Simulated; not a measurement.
# C2H2F6O2Si: single points with varied inputs, part 2 of 2

Gaussian basis; the settings change from run to run. The steps go on from the part before.

### 9 B2GP-PLYP/aug-pcseg-2

File in.yaml:

```yaml
crystal:
  periodic: [false, false, false]
  atoms:
    - {symbol: F, position_ang: [0.678409, 0.539724, -2.181722]}
    - {symbol: C, position_ang: [-0.374367, 1.182991, -1.664163]}
    - {symbol: F, position_ang: [-1.426256, 0.371127, -1.758832]}
    - {symbol: F, position_ang: [-0.610009, 2.251660, -2.411177]}
    - {symbol: O, position_ang: [-0.159944, 1.559772, -0.399597]}
    - {symbol: Si, position_ang: [0.614309, 0.800482, 0.849390]}
    - {symbol: O, position_ang: [-0.293398, -0.465561, 1.417709]}
    - {symbol: C, position_ang: [-0.252141, -1.750113, 1.051814]}
    - {symbol: F, position_ang: [0.649141, -2.427547, 1.764269]}
    - {symbol: F, position_ang: [-1.434390, -2.313363, 1.241475]}
    - {symbol: F, position_ang: [0.075515, -1.890740, -0.240452]}
    - {symbol: H, position_ang: [1.935405, 0.312231, 0.418996]}
    - {symbol: H, position_ang: [0.618127, 1.794635, 1.927289]}
basis:
  gaussian: {orbitals: aug-pcseg-2}
hamiltonian: {xc: {name: B2GP-PLYP}}
output: {forces: true}
```

Launch:

```bash
dft run in.yaml --threads 4 --pin off --events-out ev --progress --plain --max-ram 63488MiB --backend cuda --devices 0, --max-vram 37GiB
```

What it wrote, shortened:

```text
Functional definition: B2GP-PLYP
  name "B2GP-PLYP"
  cite "Karton, Tarnopolsky, Lamère, Schatz & Martin, J. Phys. Chem. A 112, 12868 (2008) doi:10.1021/jp801805p"
  cite "Becke, Phys. Rev. A 38, 3098 (1988) doi:10.1103/PhysRevA.38.3098"
  cite "Lee, Yang & Parr, Phys. Rev. B 37, 785 (1988) doi:10.1103/PhysRevB.37.785"
[...]
3664 factors; integrals over basis functions are off by at most 9.8e-4 eV
[...]
mean field -30345.47471295 eV, -1115.1756267994 hartree, gradient 2.5e-6 eV, S^2 0.000000; 0 other end points of the search recorded, 0 dependent functions left out
15 core orbitals not correlated: weight in the atoms' cores, before any rotation towards them, 1.000 or more for the frozen orbitals, at most 0.000 for the correlated occupied ones
reference -30345.47488800 eV, -1115.1756332323 hartree; 34, 34 occupied and 507, 507 virtual orbitals, 3664 factors
[...]
Atom 3 at    -0.610009     2.251660    -2.411177 Å, force    -0.015486     0.055539    -0.064808 eV/Å
Atom 4 at    -0.159944     1.559772    -0.399597 Å, force     0.018841    -0.023275     0.025003 eV/Å
Atom 5 at     0.614309     0.800482     0.849390 Å, force     0.205822     0.129933     0.157786 eV/Å
Atom 6 at    -0.293398    -0.465561     1.417709 Å, force     0.018870     0.032482    -0.028964 eV/Å
Atom 7 at    -0.252141    -1.750113     1.051814 Å, force    -0.039923     0.039416     0.049513 eV/Å
Atom 8 at     0.649141    -2.427547     1.764269 Å, force     0.057621    -0.051535     0.034968 eV/Å
Atom 9 at    -1.434390    -2.313363     1.241475 Å, force    -0.064480    -0.053101     0.004957 eV/Å
Atom 10 at     0.075515    -1.890740    -0.240452 Å, force     0.017472     0.000470    -0.079898 eV/Å
Atom 11 at     1.935405     0.312231     0.418996 Å, force    -0.196038     0.068561     0.062659 eV/Å
Atom 12 at     0.618127     1.794635     1.927289 Å, force     0.009943    -0.151244    -0.162837 eV/Å
Dipole moment:     0.300070     0.248951     0.275160 e Å
```

It took 17 s on 1 × H100 (card shared with other runs) with 4 threads of AMD EPYC 7R13, shared host; peak host memory 6 GiB.

Largest force 0.290 eV/Å, dipole 2.29 D.

### 10 wB97X-V/aug-cc-pVDZ

This run has coordinates scaled by 1.25, the search for lower states set to light.

File in.yaml:

```yaml
crystal:
  periodic: [false, false, false]
  atoms:
    - {symbol: F, position_ang: [0.848011, 0.674655, -2.727153]}
    - {symbol: C, position_ang: [-0.467958, 1.478739, -2.080204]}
    - {symbol: F, position_ang: [-1.782820, 0.463909, -2.198540]}
    - {symbol: F, position_ang: [-0.762512, 2.814575, -3.013972]}
    - {symbol: O, position_ang: [-0.199930, 1.949715, -0.499496]}
    - {symbol: Si, position_ang: [0.767886, 1.000603, 1.061738]}
    - {symbol: O, position_ang: [-0.366748, -0.581951, 1.772136]}
    - {symbol: C, position_ang: [-0.315176, -2.187641, 1.314768]}
    - {symbol: F, position_ang: [0.811427, -3.034433, 2.205337]}
    - {symbol: F, position_ang: [-1.792988, -2.891704, 1.551844]}
    - {symbol: F, position_ang: [0.094394, -2.363425, -0.300565]}
    - {symbol: H, position_ang: [2.419256, 0.390289, 0.523745]}
    - {symbol: H, position_ang: [0.772659, 2.243293, 2.409111]}
basis:
  gaussian: {orbitals: aug-cc-pVDZ}
hamiltonian: {xc: {name: wB97X-V}}
scf: {lower_state_search: light}
output: {forces: true}
```

The command is unchanged.

What it wrote, shortened:

```text
Functional definition: wB97X-V
  name "wB97X-V"
  cite "Mardirossian & Head-Gordon, Phys. Chem. Chem. Phys. 16, 9904 (2014) doi:10.1039/C3CP54374A"
  cite "Becke, J. Chem. Phys. 107, 8554 (1997) doi:10.1063/1.475007"
  cite "Vydrov & Van Voorhis, J. Chem. Phys. 133, 244103 (2010) doi:10.1063/1.3521275"
[...]
      + integral(e_c_pw_opposite_spin*poly(b97_u_opposite, cos0, cos1)) + vv10(b, c)
2356 factors; their error is unknown
823 factors; integrals over basis functions are off by at most 8.5e-6 eV
[...]
mean field -30360.94518559 eV, -1115.7441561827 hartree, gradient 2.2e-5 eV, S^2 0.000000; 0 other end points of the search recorded, 0 dependent functions left out
[...]
reference -30360.94518161 eV, -1115.7441560363 hartree; 49, 49 occupied and 226, 226 virtual orbitals, 2356 factors
Total energy: -30360.94518161 eV, -1115.7441560363 hartree
[...]
Atom 3 at    -0.762512     2.814575    -3.013972 Å, force     1.183937    -5.420870     3.798700 eV/Å
Atom 4 at    -0.199930     1.949715    -0.499496 Å, force     0.177337    -2.598676    -3.409558 eV/Å
Atom 5 at     0.767886     1.000603     1.061738 Å, force    -0.093423    -1.031164    -1.001718 eV/Å
Atom 6 at    -0.366748    -0.581951     1.772136 Å, force     1.472630    -3.527118    -2.358369 eV/Å
Atom 7 at    -0.315176    -2.187641     1.314768 Å, force     0.258807     0.585153    -0.313872 eV/Å
Atom 8 at     0.811427    -3.034433     2.205337 Å, force    -4.398760     3.172626    -3.470580 eV/Å
Atom 9 at    -1.792988    -2.891704     1.551844 Å, force     6.055075     2.841085    -0.929686 eV/Å
Atom 10 at     0.094394    -2.363425    -0.300565 Å, force    -1.533695     0.550761     6.120516 eV/Å
Atom 11 at     2.419256     0.390289     0.523745 Å, force    -3.136580     1.090274     0.922508 eV/Å
Atom 12 at     0.772659     2.243293     2.409111 Å, force    -0.337866    -2.321476    -2.566772 eV/Å
Dipole moment:     0.700898     0.695605     0.750604 e Å
```

Wall time 6.5 s (1 × H100 (card shared with other runs) with 4 threads of AMD EPYC 7R13, shared host); peak host memory 1.1 GiB.

Largest force 6.753 eV/Å, dipole 5.96 D.

### 11 All runs side by side

```csv
level,charge,multiplicity,geometry,functions,energy (eV),time
r2SCANh/aug-cc-pVTZ,0,1,relaxed,556,-30380.727,16 s
revPBE/cc-pVTZ,0,1,shaken,362,-30407.985,9.5 s
r2SCAN/6-31G,0,1,shaken,107,-30362.143,2.4 s
PBEsol/6-31G*,0,1,relaxed,173,-30272.034,2.6 s
B97/ANO-RCC-VTZP,-1,2,relaxed,362,-30418.509,17 s
wB97X-V/def2-mTZVPP,0,1,relaxed,267,-30383.510,31 s
B2PLYP/STO-3G,0,1,scaled,61,-29936.488,2.5 s
B2GP-PLYP/aug-pcseg-2,0,1,relaxed,556,-30371.428,17 s
wB97X-V/aug-cc-pVDZ,0,1,scaled,275,-30360.945,6.5 s
```

### 12 What came out

What follows sums up all 2 parts.

```
                                         quantity                      value
                                             runs                          9
                                         quickest        r2SCAN/6-31G, 2.4 s
                                          slowest  wB97X-V/def2-mTZVPP, 31 s
spread of total energies, same state and geometry                   111.5 eV
                  dipole, same state and geometry             2.23 to 2.29 D
```

In words: wB97X-V/def2-mTZVPP took 13 times as long as r2SCAN/6-31G. The jobs differ in tasks and options as well as level. The totals spread over 111 eV; they can't be compared across methods or bases. At the PBE0-D4/def2-TZVP geometry and in the same state, runs without warnings or point charges leave forces up to 0.29 eV/Å (B2GP-PLYP/aug-pcseg-2), against 30.6 eV/Å where the atoms were moved.
